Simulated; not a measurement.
# InSb: interstitial Cu, part 3 of 3

Aim: put interstitial Cu into a supercell of InSb (F-43m host), relax it, and see where its spin, its levels and any extra charge sit.

DFT PBE, scalar-relativistic, plane waves, PAW. The steps go on from the part before.

### Step 5. Energy-resolved densities of the defect cell

File input.yaml:

```yaml
crystal:
  lattice:
    - [0.0, 9.7173, 9.7173]
    - [9.7173, 0.0, 9.7173]
    - [9.7173, 9.7173, 0.0]
  atoms:
    - { symbol: In, position: [0.001896566, 0.0106397079, -0.0131997755] }
    - { symbol: In, position: [-0.0010434126, -0.0013942065, 0.3331750759] }
    - { symbol: In, position: [0.0027389264, -0.0070389808, 0.6649423829] }
    - { symbol: In, position: [-0.0027615019, 0.3276012783, 0.0103350648] }
    - { symbol: In, position: [-0.0035314443, 0.3291017851, 0.3302145953] }
    - { symbol: In, position: [0.0219028223, 0.3289307244, 0.6292422971] }
    - { symbol: In, position: [-0.001292062, 0.6705734571, -0.0035909421] }
    - { symbol: In, position: [0.0051933756, 0.6722555357, 0.3189109843] }
    - { symbol: In, position: [-0.0037586934, 0.6674468877, 0.6628762095] }
    - { symbol: In, position: [0.3357283894, -0.0055352457, 0.0055211652] }
    - { symbol: In, position: [0.3341277635, -0.0003806149, 0.3338009221] }
    - { symbol: In, position: [0.3405402196, -0.0065667799, 0.6650840891] }
    - { symbol: In, position: [0.3325412035, 0.3345923634, 0.0015723304] }
    - { symbol: In, position: [0.3461929987, 0.3291840394, 0.3301932832] }
    - { symbol: In, position: [0.3200875141, 0.3284927359, 0.6848656395] }
    - { symbol: In, position: [0.3355189009, 0.6708435171, -0.0035108289] }
    - { symbol: In, position: [0.3322814551, 0.6645975001, 0.3385586569] }
    - { symbol: In, position: [0.335587816, 0.6623530034, 0.6681163226] }
    - { symbol: In, position: [0.665920318, -0.0060024169, 0.0057342179] }
    - { symbol: In, position: [0.6706996007, -0.0009578642, 0.3331470593] }
    - { symbol: In, position: [0.6626989605, 0.0024609071, 0.6739944036] }
    - { symbol: In, position: [0.6659724486, 0.3276380485, 0.0090608888] }
    - { symbol: In, position: [0.6565959207, 0.326930093, 0.3625199351] }
    - { symbol: In, position: [0.6683972779, 0.3280057001, 0.6856206549] }
    - { symbol: In, position: [0.6680995783, 0.6613808197, 0.0037785231] }
    - { symbol: In, position: [0.6663632808, 0.6644133162, 0.338777904] }
    - { symbol: In, position: [0.6744350554, 0.6682849002, 0.6627415007] }
    - { symbol: Sb, position: [0.0849242832, 0.0807273901, 0.0832912911] }
    - { symbol: Sb, position: [0.0837001659, 0.0806370899, 0.4154341282] }
    - { symbol: Sb, position: [0.0910605782, 0.0820129451, 0.7370999227] }
    - { symbol: Sb, position: [0.0807245504, 0.4208967192, 0.0806346337] }
    - { symbol: Sb, position: [0.0991809091, 0.4232050173, 0.3804052] }
    - { symbol: Sb, position: [0.0647374619, 0.4185790397, 0.7435482803] }
    - { symbol: Sb, position: [0.0852182604, 0.7614964796, 0.0692010134] }
    - { symbol: Sb, position: [0.0823103892, 0.7501480163, 0.4132542455] }
    - { symbol: Sb, position: [0.0849161453, 0.7442413742, 0.747250063] }
    - { symbol: Sb, position: [0.4157090502, 0.08497201, 0.0851933354] }
    - { symbol: Sb, position: [0.4216448697, 0.0808116514, 0.4155538261] }
    - { symbol: Sb, position: [0.4123280282, 0.0803491703, 0.7565698842] }
    - { symbol: Sb, position: [0.4187964737, 0.4209948847, 0.0805371958] }
    - { symbol: Sb, position: [0.4053866037, 0.4152966884, 0.4337223579] }
    - { symbol: Sb, position: [0.4178051071, 0.4135821859, 0.7527435579] }
    - { symbol: Sb, position: [0.4178363827, 0.7453476633, 0.0892280778] }
    - { symbol: Sb, position: [0.4164512546, 0.7501526228, 0.4186714918] }
    - { symbol: Sb, position: [0.4244837971, 0.7446882417, 0.74731714] }
    - { symbol: Sb, position: [0.7522716813, 0.0807970887, 0.0832121951] }
    - { symbol: Sb, position: [0.7486874805, 0.0796887779, 0.4246318184] }
    - { symbol: Sb, position: [0.7524587396, 0.0801049149, 0.7568590875] }
    - { symbol: Sb, position: [0.7401469421, 0.4120394459, 0.1069682631] }
    - { symbol: Sb, position: [0.7475659299, 0.4151266763, 0.4344664308] }
    - { symbol: Sb, position: [0.7750470743, 0.419466854, 0.7426299525] }
    - { symbol: Sb, position: [0.7489697049, 0.7448611309, 0.0893726718] }
    - { symbol: Sb, position: [0.7555053208, 0.7507183694, 0.4132313732] }
    - { symbol: Sb, position: [0.7468490117, 0.7537690406, 0.7540876978] }
    - { symbol: Cu, position: [0.8580682403, 0.3965861851, 0.8886727574] }
magnetization:
  spin_polarized: true
basis:
  ecutwfc: 420
  fft_grid_basis: typed
kpoints:
  mp_grid: { grid: [1, 1, 1] }
hamiltonian:
  xc: pbe
  pseudopotentials: { kind: paw }
scf:
  occupations: { method: gaussian, width: 0.05 }
  n_extra_bands: 20
output:
  forces: true
  stress: false
  eigenvalues: true
  bader: false
  write_density: false
  volumetric_format: npy
  populations: true
  band_densities:
    - { e_range: [-0.25, 0.25] }
    - { e_range: [-1.2, 0.0] }
    - { e_range: [0.0, 1.2] }
    - { e_range: [-0.29, 0.03] }
    - { e_range: [0.25, 0.31] }
    - { e_range: [0.51, 0.67] }
    - { e_range: [-1.04, -0.67] }
  dos:
    e_range: [-30, 8]
    de: 0.02
    method: { smearing: { sigma: 0.03, scheme: gaussian } }
    projected: { site_lists: { Cu: [Cu], In: [In], Sb: [Sb] } }
checkpoint:
  read: start.run
  write: ck
  compress: false
  write_wavefunctions: false
  write_every: 100000
```

Started as:

```sh
$ dft run input.yaml --threads 8 --pin off --max-ram 16384MiB --backend cpu --events-out ev --progress --plain --runs-dir out
```

Log, cut to the lines that bear on the results:

```text
Warning: checkpoint.read: spin seed differs: saved 47489fe6b573…, current 3837859d049a…; the loaded state replaces the seed-built initial guess (but the starting_ns of a DFT+U solve that opens without the state's occupation matrices), so the run may converge into the producing seed's [...]
Warning: RAYON_NUM_THREADS=8 ignored (pool sized by the plan → 8); use --threads N
scf.n_extra_bands = 20 over 388 filled bands (N_el = 775.0): the run solves 408 bands
[...]
Pseudopotentials: kind: paw
Pseudopotential: In, paw, valence charge 13, recommended cutoff 420 eV (normal), In.paw
[...]
  window                                       electrons  max residual (eV)  cut levels
  e_range: [-0.25, 0.25]             3.000000 + 3.000000             6.7e-6           0
  e_range: [-1.2, 0]               20.000000 + 20.000000             8.8e-6           0
  e_range: [0, 1.2]                11.000000 + 11.000000             5.8e-6           0
  e_range: [-0.29, 0.03]             4.000000 + 4.000000             6.7e-6           0
  e_range: [0.25, 0.31]              1.000000 + 1.000000             3.2e-6           0
  e_range: [0.51, 0.67]              7.000000 + 7.000000             5.8e-6           0
  e_range: [-1.04, -0.67]          16.000000 + 16.000000             8.8e-6           0
```

It took 2.6 min on 8 threads of Arm Neoverse V2, shared host; peak memory 6.6 GiB.

A state near the Fermi level.

The state is partly localised: about 20 % lies on the atoms within 3.2 Å of the site, which are 10 % of all atoms; the largest shares are on one Cu atom 0.9 Å from the site (under 10 %), one In atom 5.7 Å from the site (under 10 %), one In atom 4.8 Å from the site (under 10 %) and one Sb atom 2.4 Å from the site (under 10 %). Its character is In 5s (30 %), Sb 5p (30 %) and In 5p (20 %). The window holds 2 spin-orbitals, empty. The perfect supercell's gap is 0.0 eV at this level.

### Step 6. Charge state +1 at the neutral geometry

A uniform background compensates the charge; no finite-size correction is applied.

Edit input.yaml of step 5 so:

```diff
@@ -9,3 +9,3 @@
     - { symbol: In, position: [0.0027389264, -0.0070389808, 0.6649423829] }
-    - { symbol: In, position: [-0.0027615019, 0.3276012783, 0.0103350648] }
+    - { symbol: In, position: [-0.0027615019, 0.3276012783, 0.0103350648], spin: 0.2 }
     - { symbol: In, position: [-0.0035314443, 0.3291017851, 0.3302145953] }
@@ -38,3 +38,3 @@
     - { symbol: Sb, position: [0.0991809091, 0.4232050173, 0.3804052] }
-    - { symbol: Sb, position: [0.0647374619, 0.4185790397, 0.7435482803] }
+    - { symbol: Sb, position: [0.0647374619, 0.4185790397, 0.7435482803], spin: 0.2 }
     - { symbol: Sb, position: [0.0852182604, 0.7614964796, 0.0692010134] }
@@ -54,3 +54,3 @@
     - { symbol: Sb, position: [0.7524587396, 0.0801049149, 0.7568590875] }
-    - { symbol: Sb, position: [0.7401469421, 0.4120394459, 0.1069682631] }
+    - { symbol: Sb, position: [0.7401469421, 0.4120394459, 0.1069682631], spin: 0.2 }
     - { symbol: Sb, position: [0.7475659299, 0.4151266763, 0.4344664308] }
@@ -60,5 +60,6 @@
     - { symbol: Sb, position: [0.7468490117, 0.7537690406, 0.7540876978] }
-    - { symbol: Cu, position: [0.8580682403, 0.3965861851, 0.8886727574] }
+    - { symbol: Cu, position: [0.8580682403, 0.3965861851, 0.8886727574], spin: 0.2 }
 magnetization:
   spin_polarized: true
+total_charge: 1
 basis:
@@ -73,3 +74,2 @@
   occupations: { method: gaussian, width: 0.05 }
-  n_extra_bands: 20
 output:
@@ -78,24 +78,5 @@
   eigenvalues: true
-  bader: false
-  write_density: false
+  bader: true
+  write_density: true
   volumetric_format: npy
   populations: true
-  band_densities:
-    - { e_range: [-0.25, 0.25] }
-    - { e_range: [-1.2, 0.0] }
-    - { e_range: [0.0, 1.2] }
-    - { e_range: [-0.29, 0.03] }
-    - { e_range: [0.25, 0.31] }
-    - { e_range: [0.51, 0.67] }
-    - { e_range: [-1.04, -0.67] }
-  dos:
-    e_range: [-30, 8]
-    de: 0.02
-    method: { smearing: { sigma: 0.03, scheme: gaussian } }
-    projected: { site_lists: { Cu: [Cu], In: [In], Sb: [Sb] } }
-checkpoint:
-  read: start.run
-  write: ck
-  compress: false
-  write_wavefunctions: false
-  write_every: 100000
```

Started as:

```sh
$ dft run input.yaml --threads 8 --pin off --max-ram 16384MiB --backend cpu --events-out ev --progress --plain --runs-dir out
```

Log:

```text
Warning: RAYON_NUM_THREADS=8 ignored (pool sized by the plan → 8); use --threads N
[... 10 set-up lines as earlier in the session ...]
Crystal: 55 atoms, lattice volume = 1835.130 Å³
Basis set: ecut = 420 eV, 35749 PW (Γ), exchange–correlation on 192×192×192 points (8 copies of the dense FFT grid, shifted against one another)
Bands: 465, of which v1, the nominal top of the filled ones, is band 387 counted from 1 (386 counted from 0)
[... 2 set-up lines as earlier in the session ...]
Magnetic group: BNS 1.1 (UNI 1), of the structure as read, at distance tolerance 1.2e-4 Å
k-points: 1
[... 8 set-up lines as earlier in the session ...]
Starting moments: Σ|m| = 0.8 μB on 4 of 55 sites
[... 2 set-up lines as earlier in the session ...]
SCF iter   1: F=—  HF=-332851.394400 eV  |F-HF|=—  |Δ(HF+E_count)|=         —  Δρ=1.84e-2 (↑1.84e-2 ↓1.66e-2)  dr2=2.53e1  dr2_m=1.20e-1  M=0.040 μB ∫|m|=0.196 μB  β_m=0.30  ethr=3.10e-3  ⟨swp⟩=7.0  Hψ=3566  notcnv=0
preconditioner: auto → Resta (q_TF=auto, 2.363 Å⁻¹)  ε∞=3.3  [insulator: Δε(μ)=0.137 eV  Ē_g=12.867 eV  σ=0.050 eV  W_gap=0.95  n_scr=410 (ndim 8)  ℏωp=19.3 eV  f_vac=0.017  D(μ)=5.13/eV (n_scr^D=14)  ε∞_Penn≈3.3]
spin=Collinear: Resta preconditioning applied to the charge; magnetization (m = ρ↑ − ρ↓) channel mixes plain (no charge-response kernel on spin).
SCF iter   2: F=—  HF=-332849.347112 eV  |F-HF|=—  |Δ(HF+E_count)|=    2.05e0  Δρ=1.29e-2 (↑1.08e-2 ↓1.29e-2)  dr2=1.14e1  dr2_m=9.00e-2  M=0.050 μB ∫|m|=0.083 μB  β_m=0.30  ethr=3.10e-3  ⟨swp⟩=2.0  Hψ=1862  notcnv=0  defer=138
SCF iter   3: F=—  HF=-332847.959052 eV  |F-HF|=—  |Δ(HF+E_count)|=    1.39e0  Δρ=8.95e-3 (↑8.95e-3 ↓7.97e-3)  dr2=5.58e0  dr2_m=4.03e-2  M=0.043 μB ∫|m|=0.084 μB  β_m=0.30  ethr=1.47e-3  ⟨swp⟩=2.0  Hψ=1862  notcnv=0  defer=138
[... 6 lines left out ...]
spin-set hold released at iteration 8 (site moments contracting): the magnetisation degrees of freedom join the quasi-Newton model from the next iteration; the mixer history was flushed
[... 5 lines left out ...]
SCF iter  14: F=—  HF=-332847.378551 eV  |F-HF|=—  |Δ(HF+E_count)|=   1.19e-6  Δρ=1.73e-6 (↑8.93e-7 ↓1.73e-6)  dr2=2.69e-7  dr2_m=7.41e-9  M=0.000 μB ∫|m|=0.001 μB  β_m=0.88  ethr=2.94e-10  ⟨swp⟩=2.0  Hψ=1293  notcnv=0  defer=138
SCF iter  15: F=—  HF=-332847.378551 eV  |F-HF|=—  |Δ(HF+E_count)|=   2.27e-7  Δρ=2.05e-6 (↑1.68e-6 ↓2.05e-6)  dr2=2.48e-7  dr2_m=8.31e-10  M=0.000 μB ∫|m|=0.000 μB  β_m=0.74  ethr=1.29e-11  ⟨swp⟩=14.0  Hψ=4793  notcnv=0
SCF iter  16: F=-332847.378551 eV  HF=-332847.378551 eV  |F-HF|=1.00e-8  |Δ(HF+E_count)|=   2.42e-8  Δρ=3.55e-7 (↑2.27e-7 ↓3.55e-7)  dr2=1.17e-8  dr2_m=1.32e-10  M=0.000 μB ∫|m|=0.000 μB  ethr=1.29e-11  ⟨swp⟩=2.0  Hψ=2534  notcnv=0
[... 89 lines left out ...]
--- Löwdin populations: 55 sites ---
  site symbol       q [e]    m [muB]
     0     In     12.9869    -0.0000
     1     In     12.9759    -0.0000
     2     In     12.9756    -0.0000
     3     In     13.0569    -0.0000
     4     In     12.9753    -0.0000
     5     In     12.9738     0.0000
     6     In     12.9820    -0.0000
     7     In     12.9723    -0.0000
     8     In     12.9845     0.0000
     9     In     12.9809    -0.0000
    10     In     12.9761    -0.0000
    11     In     12.9758    -0.0000
    12     In     12.9858    -0.0000
    13     In     12.9751    -0.0000
    14     In     12.9706     0.0000
    15     In     12.9819    -0.0000
    16     In     12.9804    -0.0000
    17     In     12.9794    -0.0000
    18     In     12.9807    -0.0000
    19     In     12.9759    -0.0000
    20     In     12.9896    -0.0000
    21     In     13.0564     0.0000
    22     In     12.9676    -0.0000
    23     In     12.9699    -0.0000
    24     In     13.0008    -0.0000
    25     In     12.9804    -0.0000
    26     In     12.9844    -0.0000
    27     Sb     14.9461     0.0000
    28     Sb     14.9533     0.0000
    29     Sb     14.9482     0.0000
    30     Sb     14.9251     0.0000
    31     Sb     14.9638     0.0000
    32     Sb     15.0324     0.0000
    33     Sb     14.9456     0.0000
    34     Sb     14.9498     0.0000
    35     Sb     14.9485     0.0000
    36     Sb     14.9540     0.0000
    37     Sb     14.9532     0.0000
    38     Sb     14.9499     0.0000
    39     Sb     14.9253     0.0000
    40     Sb     14.9381     0.0000
    41     Sb     14.9619     0.0000
    42     Sb     14.9444     0.0000
    43     Sb     14.9517     0.0000
    44     Sb     14.9485     0.0000
    45     Sb     14.9460     0.0000
    46     Sb     14.9479     0.0000
    47     Sb     14.9499     0.0000
    48     Sb     15.0088     0.0000
    49     Sb     14.9386     0.0000
    50     Sb     15.0328     0.0000
    51     Sb     14.9443     0.0000
    52     Sb     14.9497     0.0000
    53     Sb     14.9436     0.0000
    54     Cu     18.4483     0.0000
  spilling = 0.001493 (of n_electrons = 774.000000)
--- Bader charges: 55 sites ---
  site symbol  charge [e]  shift [e]    m [muB]
     0     In      0.5067     0.0006     0.0000
     1     In      0.5080     0.0006     0.0000
     2     In      0.5099     0.0006     0.0000
     3     In      0.4688     0.0003     0.0000
     4     In      0.5078     0.0006     0.0000
     5     In      0.5070     0.0005     0.0000
     6     In      0.5070     0.0006     0.0000
     7     In      0.5161     0.0006     0.0000
     8     In      0.5043     0.0006     0.0000
     9     In      0.5053     0.0006     0.0000
    10     In      0.5136     0.0006     0.0000
    11     In      0.5097     0.0006     0.0000
    12     In      0.5020     0.0005     0.0000
    13     In      0.5078     0.0006     0.0000
    14     In      0.4988     0.0004     0.0000
    15     In      0.5070     0.0006     0.0000
    16     In      0.5079     0.0006     0.0000
    17     In      0.5092     0.0006     0.0000
    18     In      0.5054     0.0006     0.0000
    19     In      0.5079     0.0006     0.0000
    20     In      0.4929     0.0006     0.0000
    21     In      0.4695     0.0003     0.0000
    22     In      0.4944     0.0004     0.0000
    23     In      0.4992     0.0004     0.0000
    24     In      0.4957     0.0005     0.0000
    25     In      0.5079     0.0006     0.0000
    26     In      0.5042     0.0006     0.0000
    27     Sb     -0.4620     0.0006     0.0000
    28     Sb     -0.4784     0.0006     0.0000
    29     Sb     -0.4697     0.0006     0.0000
    30     Sb     -0.4424     0.0005     0.0000
    31     Sb     -0.4846     0.0006     0.0000
    32     Sb     -0.4454     0.0013     0.0000
    33     Sb     -0.4686     0.0006     0.0000
    34     Sb     -0.4729     0.0006     0.0000
    35     Sb     -0.4733     0.0006     0.0000
    36     Sb     -0.4778     0.0006     0.0000
    37     Sb     -0.4784     0.0006     0.0000
    38     Sb     -0.4714     0.0006     0.0000
    39     Sb     -0.4425     0.0005     0.0000
    40     Sb     -0.4505     0.0005     0.0000
    41     Sb     -0.4760     0.0005     0.0000
    42     Sb     -0.4658     0.0006     0.0000
    43     Sb     -0.4766     0.0006     0.0000
    44     Sb     -0.4733     0.0006     0.0000
    45     Sb     -0.4616     0.0006     0.0000
    46     Sb     -0.4652     0.0006     0.0000
    47     Sb     -0.4711     0.0006     0.0000
    48     Sb     -0.4446     0.0008     0.0000
    49     Sb     -0.4510     0.0005     0.0000
    50     Sb     -0.4459     0.0013     0.0000
    51     Sb     -0.4657     0.0006     0.0000
    52     Sb     -0.4728     0.0006     0.0000
    53     Sb     -0.4620     0.0006     0.0000
    54     Cu     -0.0240     0.0027     0.0000
  estimated error of the sums over rays = 4.7e-4 e
```

It took 2.9 min on 8 threads of Arm Neoverse V2, shared host; peak memory 4.7 GiB.

Change of density from the neutral defect, for each electron.

Change of density from the neutral defect, for each electron in a lattice plane of the grid's cell (edges 13.74 and 13.74 Å, at 0.327 of the third edge), which holds In.

Ten even steps from '0' (-2.49 × 10⁻³ e/Å³) to '9' (0.18 × 10⁻³ e/Å³):
```
865788876767887558776677
788888887778888888877777
688668886787688867876777
558424785366358742485588
625711898435338992176259
952773743745546548368338
676578666567776657678648
545578888778888878888875
777788877787888878877888
878888874575468754754688
756756885355137851363478
843653588656438776366578
684564496667766526677675
666677666667888788788876
777888888777888778778887
778788887777887547954788
767546875467688501960378
755623786236558850482068
874664799746647977577487
364677673667764736777777
```
Columns run along the first of these edges and rows up along the second, over one cell in 24 and 20 even steps from the bottom left corner. Atoms in the plane (fractional): In at (1.00, 0.01), In at (1.00, 0.33), In at (0.02, 0.63), In at (0.33, 0.00), In at (0.35, 0.33), In at (0.32, 0.68), In at (0.67, 0.01), In at (0.66, 0.36), In at (0.67, 0.69).

**Does the defect hold the charge?**

- The hole is spread through the supercell, as for a shallow or band-like state: about 10 % lies on the atoms within 3.2 Å of the site, which are 10 % of all atoms.
- Neither charge state has a moment in this calculation.

### Step 7. What came out

The summary covers parts 1 to 3.

| quantity | value |
| --- | --- |
| gap of the perfect supercell on its mesh | none (metal) |
| neutral defect | moment 0.00 μB, largest force 0.07 eV/Å |
| charge +1 | moment 0.00 μB, largest force 0.12 eV/Å |

**Reading.** The state is partly localised: about 20 % lies on the atoms within 3.2 Å of the site, which are 10 % of all atoms; the largest shares are on one Cu atom 0.9 Å from the site (under 10 %), one In atom 5.7 Å from the site (under 10 %), one In atom 4.8 Å from the site (under 10 %) and one Sb atom 2.4 Å from the site (under 10 %). Its character is In 5s (30 %), Sb 5p (30 %) and In 5p (20 %). The hole is spread through the supercell, as for a shallow or band-like state: about 10 % lies on the atoms within 3.2 Å of the site, which are 10 % of all atoms. Neither charge state has a moment in this calculation. The supercell is small: defect states overlap with their copies. These runs have no spin-orbit coupling; with Sb it would split and shift bands. InSb is measured to have a gap, so the metal found with PBE is a failure of that level.
